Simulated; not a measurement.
# ZrZn: how the settings move a single-point run

How sensitive is a single-point run of ZrZn to its settings? A reference run comes first, then one run with altered input.

Method: reference: DFT, PBEsol, all-electron LAPW, scalar-relativistic; levels and slopes on a fine mesh, independent-particle optical spectra.

### Step 1. The structure to begin with

The structure is cubic, space group Pm-3m (No. 221). Conventional cell: a = 3.292 Å, b = 3.292 Å, c = 3.292 Å, α = 90.00°, β = 90.00°, γ = 90.00°. Zr (site symmetry m-3m) is surrounded by 8 Zn at 2.85 Å. Zn (site symmetry m-3m) has 8 Zr at 2.85 Å as nearest neighbours.

As a file:

```cif
data_structure
_symmetry_space_group_name_H-M 'Pm-3m'
_symmetry_Int_Tables_number 221
_cell_length_a 3.2924
_cell_length_b 3.2924
_cell_length_c 3.2924
_cell_angle_alpha 90.000
_cell_angle_beta 90.000
_cell_angle_gamma 90.000
_cell_volume 35.69
loop_
_atom_site_label
_atom_site_type_symbol
_atom_site_symmetry_multiplicity
_atom_site_Wyckoff_symbol
_atom_site_fract_x
_atom_site_fract_y
_atom_site_fract_z
_atom_site_occupancy
Zr1 Zr 1 b 0.50000 0.50000 0.50000 1
Zn1 Zn 1 a 0.00000 0.00000 0.00000 1
```

### Step 2. Reference

Input file input.yaml:

```yaml
crystal:
  lattice:
    - [3.29241336279, 0.0, 0.0]
    - [0.0, 3.29241336279, 0.0]
    - [0.0, 0.0, 3.29241336279]
  atoms:
    - { symbol: Zr, position: [0.5, 0.5, 0.5] }
    - { symbol: Zn, position: [0.0, 0.0, 0.0] }
kpoints:
  mp_grid: { grid: [10, 10, 10] }
scf:
  occupations: { method: fermi_dirac, width: 0.08 }
hamiltonian:
  xc: pbesol
  pseudopotentials: { kind: all_electron, lapw: { basis_error: 0.001 } }
output:
  forces: true
  stress: true
  eigenvalues: true
  eigenstates:
    nscf_kmesh: { grid: [16, 16, 16] }
    de_dk: true
    e_range: [-14, 14]
  optics:
    e_range: [0, 25]
    de: 0.2
    sigma: 0.15
    bands: { spectra_wanted_up_to: 25 }
    nscf_kmesh: { grid: [16, 16, 16] }
    drude_damping: 0.03
checkpoint:
  write: ck
  write_wavefunctions: false
```

Launch:

```
$ dft run input.yaml --threads 1 --pin off --max-ram 3072MiB --backend cpu --events-out ev --progress --plain --runs-dir out
```

The main lines of its log:

```text
[...]
Basis set: ecut = 219.4904239757451 eV, 251 PW (Γ), exchange–correlation at level 2
[...]
k-points: 56 of 1000
[...]
SCF iter   1: F=—  HF=-146707.931639 eV  |F-HF|=—  |Δ(HF+E_count)|=         —  Δρ=1.94e-2  dr2=1.19e-1  ethr=2.46e-4  ⟨swp⟩=2.8  Hψ=10429  notcnv=0
preconditioner: auto → Kerker (q_TF=auto, 2.866 Å⁻¹)  [metal: Δε(μ)=0.112 eV  Ē_g=13.984 eV  σ=0.080 eV  W_gap=0.31  n_scr=18 (ndim 8)  ℏωp=29.2 eV  f_vac=0.000  D(μ)=0.60/eV (n_scr^D=0)]
SCF iter   2: F=—  HF=-146707.875833 eV  |F-HF|=—  |Δ(HF+E_count)|=   5.58e-2  Δρ=1.22e-2  dr2=8.46e-2  ethr=2.46e-4  ⟨swp⟩=3.0  Hψ=5385  notcnv=0
[...]
SCF iter  13: F=—  HF=-146707.450503 eV  |F-HF|=—  |Δ(HF+E_count)|=  4.95e-10  Δρ=2.26e-7  dr2=2.78e-11  ethr=5.77e-12 (applied; sched 1.00e-12)  ⟨swp⟩=2.0  Hψ=4845  notcnv=0
SCF iter  14: F=-146707.450503 eV  HF=-146707.450503 eV  |F-HF|=0.00e0  |Δ(HF+E_count)|=  8.73e-11  Δρ=6.80e-8  dr2=1.23e-12  ethr=5.77e-12 (applied; sched 1.00e-12)  ⟨swp⟩=2.0  Hψ=4845  notcnv=0
[...]
SCF converged after 14 iterations
Free energy (F): -146707.450503 eV
[...]
E sigma→0 (E₀):  -146707.443687 eV
[...]
Fermi energy:    16.018525 eV
[...]
  P = ⅓ Tr σ = 0.0362 GPa (0.362 kbar)
[...]
```

Wall time 62 s (1 thread of Intel Xeon 6975P-C (Granite Rapids), shared host); peak memory 0.48 GiB.

### Step 3. A further run, with the input changed

input.yaml: that of step 2 with these lines changed.

```diff
@@ -11,3 +11,4 @@
 scf:
-  occupations: { method: fermi_dirac, width: 0.08 }
+  occupations: { method: tetrahedron }
+  algorithm: direct_min
 hamiltonian:
```

Launch:

```
$ dft run input.yaml --threads 1 --pin off --max-ram 3072MiB --backend cpu --events-out ev --progress --plain --runs-dir out
```

Output:

```text
Error: inconsistent input (scf.algorithm, scf.occupations.method): direct minimisation with tetrahedron occupations — the free energy that is minimised is that of smeared or fixed occupations, and a tetrahedron fill has neither; use a smearing scheme or fixed occupations, or the default algorithm without scf.convergence.dm_fallback
```

Wall time 0.02 s (1 thread of Intel Xeon 6975P-C (Granite Rapids), shared host); peak memory 0.042 GiB.

### Step 4. Why it ended so

The program refused the input before any cycle. The line that matters: «inconsistent input (scf.algorithm, scf.occupations.method): direct minimisation with tetrahedron occupations — the free energy that is minimised is that of smeared or fixed occupations, and a tetrahedron fill has neither ...»

The suspect setting: scf.occupations.method is tetrahedron; scf.algorithm is direct_min. Two settings exclude each other.


### Step 5. Side by side

| run | ending | energy change | cycles | time |
| --- | --- | --- | --- | --- |
| reference | converged | - | - | 62 s |
| 1: occupations.method tetrahedron, scf.algorithm direct_min, width left out | refused | - | - | 0.02 s |

Residual by cycle in the longest SCF loop of each run; runs are numbered as in the table. The quantity is the density residual dr2, in eV.

```csv
cycle,reference
1,0.119
2,0.0846
3,0.0275
5,0.0011
6,4.8e-5
7,6.1e-6
8,7.3e-7
9,1.4e-7
10,1.7e-8
12,3.2e-10
13,2.8e-11
14,1.2e-12
```

What this shows: With the changed smearing and solver the run ends refused. 1 of the 1 altered inputs did not end normally.
